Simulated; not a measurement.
# Sc2Ni2Sn: one candidate structure

Where does Sc2Ni2Sn go from the start given, structure reported for this formula (P4/mbm, No. 127)?

Method: DFT PBE, scalar-relativistic, plane waves, PAW.

**1. Starting point**

Symmetry: P4/mbm, No. 127, tetragonal system. Conventional cell: a = 7.093 Å, b = 7.093 Å, c = 3.380 Å, α = 90.00°, β = 90.00°, γ = 90.00°. Sc (site symmetry m2m) is surrounded by 6 Ni at 2.67 to 2.71 Å. Around Ni (site symmetry m2m) lie 1 Ni at 2.48 Å and 6 Sc at 2.67 to 2.71 Å and 2 Sn at 2.81 Å. Around Sn (site symmetry 4/m) lie 4 Ni at 2.81 Å and 8 Sc at 3.14 Å.

Coordinates:

```
CELL_PARAMETERS angstrom
7.09280 0.00000 0.00000
0.00000 7.09280 0.00000
0.00000 0.00000 3.38000
ATOMIC_POSITIONS crystal
Sc 0.16510 0.66510 0.50000
Sc 0.33490 0.16510 0.50000
Sc 0.83490 0.33490 0.50000
Sc 0.66510 0.83490 0.50000
Ni 0.37660 0.87660 0.00000
Ni 0.12340 0.37660 0.00000
Ni 0.62340 0.12340 0.00000
Ni 0.87660 0.62340 0.00000
Sn 0.00000 0.00000 0.00000
Sn 0.50000 0.50000 0.00000
```

**2. Probe: one point at the start**

input.yaml reads:

```yaml
crystal:
  lattice:
    - [7.0928, 0.0, 0.0]
    - [0.0, 7.0928, 0.0]
    - [0.0, 0.0, 3.38]
  atoms:
    - { symbol: Sc, position: [0.1651, 0.6651, 0.5] }
    - { symbol: Sc, position: [0.3349, 0.1651, 0.5] }
    - { symbol: Sc, position: [0.8349, 0.3349, 0.5] }
    - { symbol: Sc, position: [0.6651, 0.8349, 0.5] }
    - { symbol: Ni, position: [0.3766, 0.8766, 0.0], spin: 2.0 }
    - { symbol: Ni, position: [0.1234, 0.3766, 0.0], spin: 2.0 }
    - { symbol: Ni, position: [0.6234, 0.1234, 0.0], spin: 2.0 }
    - { symbol: Ni, position: [0.8766, 0.6234, 0.0], spin: 2.0 }
    - { symbol: Sn, position: [0.0, 0.0, 0.0] }
    - { symbol: Sn, position: [0.5, 0.5, 0.0] }
basis:
  ecutwfc: 420
kpoints:
  mp_grid: { grid: [4, 4, 6] }
hamiltonian:
  xc: pbe
scf:
  occupations: { method: gaussian, width: 0.1 }
  lower_state_search: "off"
output:
  forces: true
  stress: true
  eigenvalues: true
  populations: true
magnetization:
  spin_polarized: true
```

Command:

```
dft run input.yaml --threads 1 --pin off --max-ram 2560MiB --backend cpu --events-out ev --progress --plain --runs-dir out
```

The log of the run:

```text
Warning: RAYON_NUM_THREADS=1 ignored (pool sized by the plan → 1); use --threads N
Engine: dft, x86_64-unknown-linux-gnu
Pseudopotentials: kind: paw
Pseudopotential: Sc, paw, valence charge 11, recommended cutoff 420 eV (normal), Sc.paw
Pseudopotential: Ni, paw, valence charge 18, recommended cutoff 420 eV (normal), Ni.paw
Pseudopotential: Sn, paw, valence charge 14, recommended cutoff 420 eV (normal), Sn.paw
Functional definition: PBE
  parameter kappa = 0.804
  parameter beta = 0.06672455060314922
  exchange = pbe_x(kappa = kappa, mu = beta*pi^2/3)
  correlation = pbe_c(beta = beta)
Crystal: 10 atoms, lattice volume = 170.040 Å³
Basis set: ecut = 420 eV, 3335 PW (Γ), exchange–correlation on 96×96×48 points (8 copies of the dense FFT grid, shifted against one another)
Bands: 92, of which v1, the nominal top of the filled ones, is band 72 counted from 1 (71 counted from 0)
Symmetry: 16 space group operations
Space group: P4/mbm (ITA 127), of the structure as read, at distance tolerance 5.5e-5 Å
Magnetic group: BNS 127.387 (UNI 1047), of the structure as read, at distance tolerance 5.5e-5 Å
k-points: 24 of 96
Non-local potential: Sc, projectors of the file, l = 0: 3, l = 1: 2, l = 2: 3, l = 3: 1
Non-local potential: Ni, projectors of the file, l = 0: 3, l = 1: 2, l = 2: 3, l = 3: 1
Non-local potential: Sn, projectors of the file, l = 0: 2, l = 1: 2, l = 2: 2, l = 3: 2
PAW form: soft (Blöchl's): semilocal exchange-correlation on the pseudo side does not see the compensation charge
PAW one-centre angular grid: Sc, 590 points (default); XC on 64 Gauss nodes
PAW one-centre angular grid: Ni, 590 points (default); XC on 64 Gauss nodes
PAW one-centre angular grid: Sn, 590 points (default); XC on 64 Gauss nodes
Initial density: superposition of atomic densities (chi_scale 0.1, normalization cell)
Starting moments: Σ|m| = 8 μB on 4 of 10 sites
Initial wavefunctions: pseudopotential atomic-orbital guess
Functional: x = pbe(κ = 0.804, μ = 0.2195149727645171), c = pbe(β = 0.06672455060314922)
SCF iter   1: F=—  HF=-43960.588881 eV  |F-HF|=—  |Δ(HF+E_count)|=         —  Δρ=1.96e-1 (↑5.33e-2 ↓1.96e-1)  dr2=4.64e1  dr2_m=2.28e1  M=0.735 μB ∫|m|=1.486 μB  β_m=0.30  ethr=3.10e-3  ⟨swp⟩=5.8  Hψ=14847  notcnv=0
preconditioner: auto → Kerker (q_TF=auto, 2.654 Å⁻¹)  [metal: Δε(μ)=0.015 eV  Ē_g=14.714 eV  σ=0.100 eV  W_gap=0.08  n_scr=50 (ndim 8)  ℏωp=29.0 eV  f_vac=0.000  D(μ)=6.48/eV (n_scr^D=50)]
spin=Collinear: Kerker preconditioning applied to the charge; magnetization (m = ρ↑ − ρ↓) channel mixes plain (no charge-response kernel on spin).
SCF iter   2: F=—  HF=-43956.715989 eV  |F-HF|=—  |Δ(HF+E_count)|=    3.87e0  Δρ=1.30e-1 (↑1.30e-1 ↓5.82e-2)  dr2=7.90e0  dr2_m=1.30e1  M=1.681 μB ∫|m|=3.625 μB  β_m=0.30  ethr=3.10e-3  ⟨swp⟩=3.0  Hψ=9164  notcnv=0  defer=529
SCF iter   3: F=—  HF=-43955.708951 eV  |F-HF|=—  |Δ(HF+E_count)|=    1.01e0  Δρ=1.28e-1 (↑9.03e-2 ↓1.28e-1)  dr2=8.19e0  dr2_m=1.84e1  M=0.852 μB ∫|m|=2.706 μB  β_m=0.30  ethr=3.10e-3  ⟨swp⟩=2.1  Hψ=6758  notcnv=0  defer=535
SCF iter   4: F=—  HF=-43956.100019 eV  |F-HF|=—  |Δ(HF+E_count)|=   3.91e-1  Δρ=1.27e-1 (↑1.27e-1 ↓3.85e-2)  dr2=3.86e1  dr2_m=4.12e0  M=3.912 μB ∫|m|=5.937 μB  β_m=0.30  ethr=3.10e-3  ⟨swp⟩=4.6  Hψ=8442  notcnv=0  defer=522
SCF iter   5: F=—  HF=-43954.492339 eV  |F-HF|=—  |Δ(HF+E_count)|=    1.61e0  Δρ=1.19e-1 (↑8.77e-2 ↓1.19e-1)  dr2=2.02e0  dr2_m=1.65e1  M=0.878 μB ∫|m|=3.360 μB  β_m=0.30  ethr=3.10e-3  ⟨swp⟩=2.8  Hψ=6781  notcnv=0  defer=535
SCF iter   6: F=—  HF=-43955.206711 eV  |F-HF|=—  |Δ(HF+E_count)|=   7.14e-1  Δρ=7.66e-2 (↑7.66e-2 ↓7.03e-2)  dr2=8.95e-2  dr2_m=8.41e0  M=0.869 μB ∫|m|=3.289 μB  β_m=0.30  ethr=1.40e-3  ⟨swp⟩=2.1  Hψ=5742  notcnv=0  defer=549
Mixer restart at iter 6: flushing history
spin-set hold released at iteration 6 (the charge has settled, or the pull on large starting moments outlasts its swing): the magnetisation degrees of freedom join the quasi-Newton model from the next iteration; the mixer history was flushed
SCF iter   7: F=—  HF=-43955.733319 eV  |F-HF|=—  |Δ(HF+E_count)|=   5.27e-1  Δρ=6.64e-2 (↑5.69e-2 ↓6.64e-2)  dr2=1.40e-1  dr2_m=5.92e0  M=0.452 μB ∫|m|=2.736 μB  β_m=0.52  ethr=6.21e-5  ⟨swp⟩=1.6  Hψ=5111  notcnv=0  defer=549
SCF iter   8: F=—  HF=-43959.994001 eV  |F-HF|=—  |Δ(HF+E_count)|=    4.26e0  Δρ=1.04e-1 (↑1.04e-1 ↓9.97e-2)  dr2=5.57e1  dr2_m=2.72e-2  M=0.611 μB ∫|m|=1.687 μB  β_m=0.18  ethr=6.21e-5  ⟨swp⟩=4.8  Hψ=10462  notcnv=0  defer=548  recentre
SCF iter   9: F=—  HF=-43956.447098 eV  |F-HF|=—  |Δ(HF+E_count)|=    3.55e0  Δρ=3.11e-2 (↑2.99e-2 ↓3.11e-2)  dr2=1.61e-2  dr2_m=1.45e0  M=0.068 μB ∫|m|=1.753 μB  β_m=0.45  ethr=6.21e-5  ⟨swp⟩=3.5  Hψ=10607  notcnv=0  defer=554
SCF iter  10: F=—  HF=-43956.690305 eV  |F-HF|=—  |Δ(HF+E_count)|=   2.43e-1  Δρ=2.71e-3 (↑2.71e-3 ↓2.47e-3)  dr2=2.09e-3  dr2_m=1.01e-2  M=-0.231 μB ∫|m|=0.585 μB  β_m=0.65  ethr=1.12e-5  ⟨swp⟩=2.0  Hψ=8890  notcnv=0  defer=566
SCF iter  11: F=—  HF=-43956.703171 eV  |F-HF|=—  |Δ(HF+E_count)|=   1.29e-2  Δρ=1.50e-3 (↑1.50e-3 ↓1.11e-3)  dr2=4.73e-4  dr2_m=2.60e-3  M=-0.142 μB ∫|m|=0.340 μB  β_m=0.83  ethr=1.45e-6  ⟨swp⟩=2.0  Hψ=6838  notcnv=0  defer=562
SCF iter  12: F=—  HF=-43956.707432 eV  |F-HF|=—  |Δ(HF+E_count)|=   4.26e-3  Δρ=4.70e-4 (↑4.70e-4 ↓2.65e-4)  dr2=2.76e-4  dr2_m=1.57e-4  M=-0.064 μB ∫|m|=0.121 μB  β_m=0.91  ethr=3.28e-7  ⟨swp⟩=2.1  Hψ=6886  notcnv=0  defer=562
SCF iter  13: F=—  HF=-43956.708067 eV  |F-HF|=—  |Δ(HF+E_count)|=   6.35e-4  Δρ=1.24e-4 (↑1.24e-4 ↓1.20e-4)  dr2=3.90e-6  dr2_m=2.23e-5  M=-0.026 μB ∫|m|=0.042 μB  β_m=0.96  ethr=1.92e-7  ⟨swp⟩=2.0  Hψ=6364  notcnv=0  defer=562
SCF iter  14: F=—  HF=-43956.708190 eV  |F-HF|=—  |Δ(HF+E_count)|=   1.23e-4  Δρ=9.59e-5 (↑8.91e-5 ↓9.59e-5)  dr2=3.78e-5  dr2_m=1.39e-6  M=-0.005 μB ∫|m|=0.009 μB  β_m=0.96  ethr=2.71e-9  ⟨swp⟩=3.0  Hψ=8747  notcnv=0  defer=562
SCF iter  15: F=—  HF=-43956.708194 eV  |F-HF|=—  |Δ(HF+E_count)|=   4.56e-6  Δρ=3.66e-5 (↑3.66e-5 ↓1.15e-5)  dr2=2.44e-6  dr2_m=3.55e-7  M=-0.001 μB ∫|m|=0.002 μB  β_m=0.96  ethr=2.71e-9  ⟨swp⟩=2.0  Hψ=7356  notcnv=0  defer=562
SCF iter  16: F=—  HF=-43956.708194 eV  |F-HF|=—  |Δ(HF+E_count)|=   1.58e-7  Δρ=1.41e-5 (↑1.41e-5 ↓1.02e-5)  dr2=8.27e-7  dr2_m=1.30e-8  M=-0.000 μB ∫|m|=0.001 μB  β_m=0.98  ethr=1.69e-9  ⟨swp⟩=2.0  Hψ=5158  notcnv=0  defer=562
iter 17 did not close the SCF: its close was put off for a magnetic moment that had not settled (scf_convergence_deferred on its scf_iter line)
SCF iter  17: F=-43956.708194 eV  HF=-43956.708194 eV  |F-HF|=7.46e-8  |Δ(HF+E_count)|=   2.40e-8  Δρ=3.77e-6 (↑3.77e-6 ↓3.30e-6)  dr2=6.92e-8  dr2_m=2.74e-10  M=0.000 μB ∫|m|=0.000 μB  β_m=0.91  ethr=6.94e-11  ⟨swp⟩=9.5  Hψ=20407  notcnv=0
SCF iter  18: F=-43956.708194 eV  HF=-43956.708194 eV  |F-HF|=6.96e-9  |Δ(HF+E_count)|=   7.23e-9  Δρ=1.47e-6 (↑1.11e-6 ↓1.47e-6)  dr2=8.11e-9  dr2_m=9.48e-11  M=0.000 μB ∫|m|=0.000 μB  ethr=4.81e-11  ⟨swp⟩=2.0  Hψ=12263  notcnv=0
WARN: the starting moments were not kept: the SCF closed with an absolute magnetisation of 3.6e-5 μB, where they sum to 8 μB in size (4 sites). That is at most 0.1 of that sum. Measured as dr2_m measures the in/out step, that magnetisation stands 6.9e-11 eV from none, at or under the dr2_threshold of 1.0e-7 eV: it is no larger than a step whose dr2_m would equal this threshold. The system may hold no moment; this SCF shows only that its start led to no more than that. To try another start: raise the starting moments (crystal.atoms[].spin, magnetization.per_species, magnetization.initial_magnetization, or on a non-collinear deck that types none of these the spinor_matrix: blocks that start its atoms; where the total moment is fixed, keep their sum and leave initial_magnetization as it is; typed ones take the place of any that the run laid by itself, positive ones on a crystal's lanthanoids without a Hubbard term where scf.initial_density.shell_occupations: [] is typed) or, if the notice of its spin-set hold's release reads "site moments contracting" or "site moments show no strong build", lengthen the hold (scf.mixing.spin_hold: { on: { confirm: 4 } }). Each may lead to a state that holds a moment. A second SCF, from the converged charge density, with the starting moments and any scf.initial_density.shell_occupations laid on it anew, would have followed, and was not run: the deck does not ask for one (magnetization.retry_lost_moments is false, the default). To let it run, set magnetization.retry_lost_moments: true and run the deck again, where that key's refused combinations let it; where memory then withholds it, that run's warning says so.
SCF 1 converged in 18 iterations: F = -43956.708194 eV  dr2 = 8.11e-9
SCF converged after 18 iterations
Magnetization: 0.0000 μB (72.0000 up, 72.0000 down)
Absolute magnetization: 0.0000 μB (∫|ρ↑−ρ↓|, with the PAW one-centre terms)
Spin contamination: 0.0000 ħ² per cell (⟨S²⟩ above its minimum at these occupations)
Per-site moments (μB) at R_I (Å): [(3.002143432594638e-7, 1.1015226962236238), (3.002143433019558e-7, 1.1015226962236238), (3.0021434325303954e-7, 1.101522696223624), (3.002143434352747e-7, 1.101522696223624), (1.8582870343127032e-6, 1.0211788703091247), (1.8582870342305042e-6, 1.0211788703091247), (1.8582870342986732e-6, 1.0211788703091247), (1.858287034055448e-6, 1.0211788703091247), (3.4249251173359495e-7, 1.1594918926473334), (3.4249251172306517e-7, 1.1594918926473334)]
Free energy (F): -43956.708194 eV
Harris-Foulkes:  -43956.708194 eV  (|F-HF|=6.96e-9)
Internal energy: -43956.681729 eV  (E = F + TS)
E sigma→0 (E₀):  -43956.694962 eV
Entropy (-TS):   -0.026466 eV (-2.647 meV/atom)
Fermi energy:    13.830763 eV
--- Per-component energies (eV) ---
  E_band       = -1989.589510
  E_kinetic    = 2568.000252
  E_local      = -21812.826953  (includes V_loc(G=0)·N_el)
  E_nonlocal   = 2816.244443
  E_hartree    = 9450.002935
  E_xc         = -1526.141011
  E_vxc        = -1152.850228  (∫ρ·V_xc dr)
  E_paw        = -18631.017122  (= ΣΔE_a)
  E_vpaw       = -3308.150722  (= ΣTr[D̂ρ^β])
  E_aug_tail   = 0.002008  (compensation charges beyond the density's cutoff)
  E_ewald      = -16820.946281
  E_smearing   = -0.026466  (= −TS)
  E_closure    = 0.000000  (closes the sum)
  Σ components = -43956.708194   (vs F -43956.708194, Δ=0.00e0)
--- Forces (eV/Å), atoms counted from 1 ---
  atom   1  Sc     0.14003566     0.14003566     0.00000000
  atom   2  Sc    -0.14003566     0.14003566     0.00000000
  atom   3  Sc    -0.14003566    -0.14003566    -0.00000000
  atom   4  Sc     0.14003566    -0.14003566     0.00000000
  atom   5  Ni    -0.18451144    -0.18451144     0.00000000
  atom   6  Ni     0.18451144    -0.18451144     0.00000000
  atom   7  Ni     0.18451144     0.18451144    -0.00000000
  atom   8  Ni    -0.18451144     0.18451144    -0.00000000
  atom   9  Sn     0.00000000    -0.00000000    -0.00000000
  atom  10  Sn    -0.00000000    -0.00000000    -0.00000000
  max |Σ_I F_I| component: 1.11e-16 eV/Å
--- Stress (GPa, compression-positive) ---
        2.274910       0.000000       0.000000
        0.000000       2.274910      -0.000000
        0.000000      -0.000000      -0.523184
  P = ⅓ Tr σ = 1.3422 GPa (13.422 kbar)
--- Band table (eV; the first three rows and the last of 48) ---
  k-point 0 ↑: bands = ["-89.1149", "-89.1148", "-89.1088", "-89.1088", "-49.6230", "-49.6229", "-49.6171", "-49.6171", "-49.4939", "-49.4936", "-49.4797", "-49.4797", "-49.4737", "-49.4735", "-49.4320", "-49.4320", "-35.4483", "-35.4401", "-35.4352", "-35.4352", "-14.1854", "-14.1722", "-14.1722", "-14.1420", "-14.1304", "-14.0813", "-14.0094", "-14.0050", "-14.0050", "-14.0033", "-13.9989", "-13.9989", "-7.4628", "-7.4603", "-7.3521", "-7.3521", "-7.3491", "-7.3491", "-7.3098", "-7.3044", "-7.3024", "-7.2985", "4.3261", "5.4378", "8.8928", "8.8928", "9.6360", "9.8612", "10.5650", "10.5650", "10.9573", "11.1490", "11.1490", "11.2607", "11.4390", "11.5354", "11.8190", "11.8190", "11.8738", "11.9592", "12.0763", "12.0763", "12.2470", "12.5291", "12.5291", "12.5330", "12.6550", "12.8821", "13.0709", "13.0709", "13.1630", "14.7335", "15.2428", "15.2753", "15.2986", "15.2986", "15.3293", "15.5618", "15.5618", "15.9417", "15.9613", "15.9613", "16.7901", "16.8496", "17.0975", "17.1227", "17.1227", "17.3524", "17.5222", "17.5572", "17.5572", "17.6374"]
  k-point 1 ↑: bands = ["-89.1148", "-89.1148", "-89.1088", "-89.1088", "-49.6237", "-49.6236", "-49.6178", "-49.6178", "-49.4938", "-49.4935", "-49.4796", "-49.4796", "-49.4736", "-49.4735", "-49.4319", "-49.4319", "-35.4446", "-35.4369", "-35.4320", "-35.4320", "-14.1802", "-14.1675", "-14.1675", "-14.1344", "-14.1257", "-14.0779", "-14.0542", "-14.0445", "-14.0396", "-14.0396", "-14.0013", "-14.0013", "-7.4256", "-7.4235", "-7.3632", "-7.3632", "-7.3627", "-7.3627", "-7.3069", "-7.3031", "-7.3009", "-7.2994", "4.6993", "5.7143", "9.2162", "9.2162", "9.9532", "10.0536", "10.6638", "10.6638", "11.0140", "11.3602", "11.3602", "11.3803", "11.4442", "11.6122", "11.6831", "11.7398", "11.8370", "11.8370", "12.0360", "12.1039", "12.1039", "12.4835", "12.4835", "12.5649", "12.6469", "12.8872", "13.0089", "13.0089", "13.5953", "14.3719", "14.6617", "14.9575", "15.0968", "15.2298", "15.2298", "15.5569", "15.5569", "15.5741", "15.8895", "16.0548", "16.0548", "16.3032", "16.4321", "16.8253", "16.8253", "17.2280", "17.6437", "17.7087", "17.7087", "17.8802"]
  k-point 2 ↑: bands = ["-89.1148", "-89.1148", "-89.1088", "-89.1088", "-49.6252", "-49.6250", "-49.6191", "-49.6191", "-49.4936", "-49.4934", "-49.4794", "-49.4794", "-49.4735", "-49.4734", "-49.4318", "-49.4318", "-35.4371", "-35.4304", "-35.4255", "-35.4255", "-14.1699", "-14.1581", "-14.1581", "-14.1426", "-14.1264", "-14.1201", "-14.1201", "-14.1188", "-14.1164", "-14.0711", "-13.9939", "-13.9939", "-7.3903", "-7.3903", "-7.3845", "-7.3845", "-7.3510", "-7.3497", "-7.3023", "-7.3015", "-7.2996", "-7.2977", "5.7390", "6.4702", "9.9229", "9.9229", "10.3088", "10.4373", "10.7690", "10.9294", "10.9294", "11.0875", "11.1589", "11.4381", "11.7353", "11.7353", "11.7806", "11.7814", "11.9600", "11.9600", "12.0599", "12.0599", "12.0737", "12.4687", "12.4687", "12.4748", "12.4811", "12.8405", "12.8716", "13.0420", "13.0647", "13.0647", "14.4653", "14.5166", "14.5166", "14.6099", "14.6442", "15.2205", "15.6356", "15.6356", "16.0270", "16.2350", "16.2679", "16.3798", "16.3798", "16.6473", "16.6473", "17.1675", "17.5240", "17.7734", "17.8245", "17.8245"]
  k-point 23 ↓: bands = ["-89.1148", "-89.1148", "-89.1087", "-89.1087", "-49.6258", "-49.6258", "-49.6197", "-49.6197", "-49.4934", "-49.4934", "-49.4794", "-49.4794", "-49.4734", "-49.4734", "-49.4318", "-49.4318", "-35.4302", "-35.4302", "-35.4222", "-35.4222", "-14.1744", "-14.1744", "-14.1619", "-14.1619", "-14.1492", "-14.1492", "-14.1403", "-14.1403", "-14.0900", "-14.0900", "-13.9920", "-13.9920", "-7.4035", "-7.4035", "-7.3956", "-7.3956", "-7.3134", "-7.3134", "-7.3000", "-7.3000", "-7.2979", "-7.2979", "6.8933", "6.8933", "9.7203", "9.7203", "9.7371", "9.7371", "11.0445", "11.0445", "11.4050", "11.4050", "11.6052", "11.6052", "11.6809", "11.6809", "11.7821", "11.7821", "12.1030", "12.1030", "12.3028", "12.3028", "12.5098", "12.5098", "12.5710", "12.5710", "12.6942", "12.6942", "12.7631", "12.7631", "13.2710", "13.2710", "13.7416", "13.7416", "13.7726", "13.7726", "14.2682", "14.2682", "15.7319", "15.7319", "16.0057", "16.0057", "16.1568", "16.1568", "17.0958", "17.0958", "17.6480", "17.6480", "17.7806", "17.7806", "17.8701", "17.8701"]
--- Löwdin populations: 10 sites ---
  site symbol       q [e]    m [muB]
     0     Sc     10.6424     0.0000
     1     Sc     10.6424     0.0000
     2     Sc     10.6424     0.0000
     3     Sc     10.6424     0.0000
     4     Ni     17.7990     0.0000
     5     Ni     17.7990     0.0000
     6     Ni     17.7990     0.0000
     7     Ni     17.7990     0.0000
     8     Sn     14.5651     0.0000
     9     Sn     14.5651     0.0000
  spilling = 0.007670 (of n_electrons = 144.000000)
```

Run time: 30 s. Hardware: 1 thread of AMD EPYC 9R45 (Zen 5), shared host; peak memory 0.9 GiB.

Per atom:

| atom | Löwdin electrons |
| --- | --- |
| Sc1 | 10.64 |
| Sc2 | 10.64 |
| Sc3 | 10.64 |
| Sc4 | 10.64 |
| Ni5 | 17.80 |
| Ni6 | 17.80 |
| Ni7 | 17.80 |
| Ni8 | 17.80 |
| Sn9 | 14.56 |
| Sn10 | 14.56 |

The Löwdin counts miss 1.10 of the 144 electrons, which the atomic orbitals do not span, so they are no charges.

Read-out: pressure 1.3 GPa, largest force 0.26 eV/Å, gap on this mesh none (metal). The gap decides the next run's mesh: 6×6×12 points.

(Continued in part 2 of 3.)
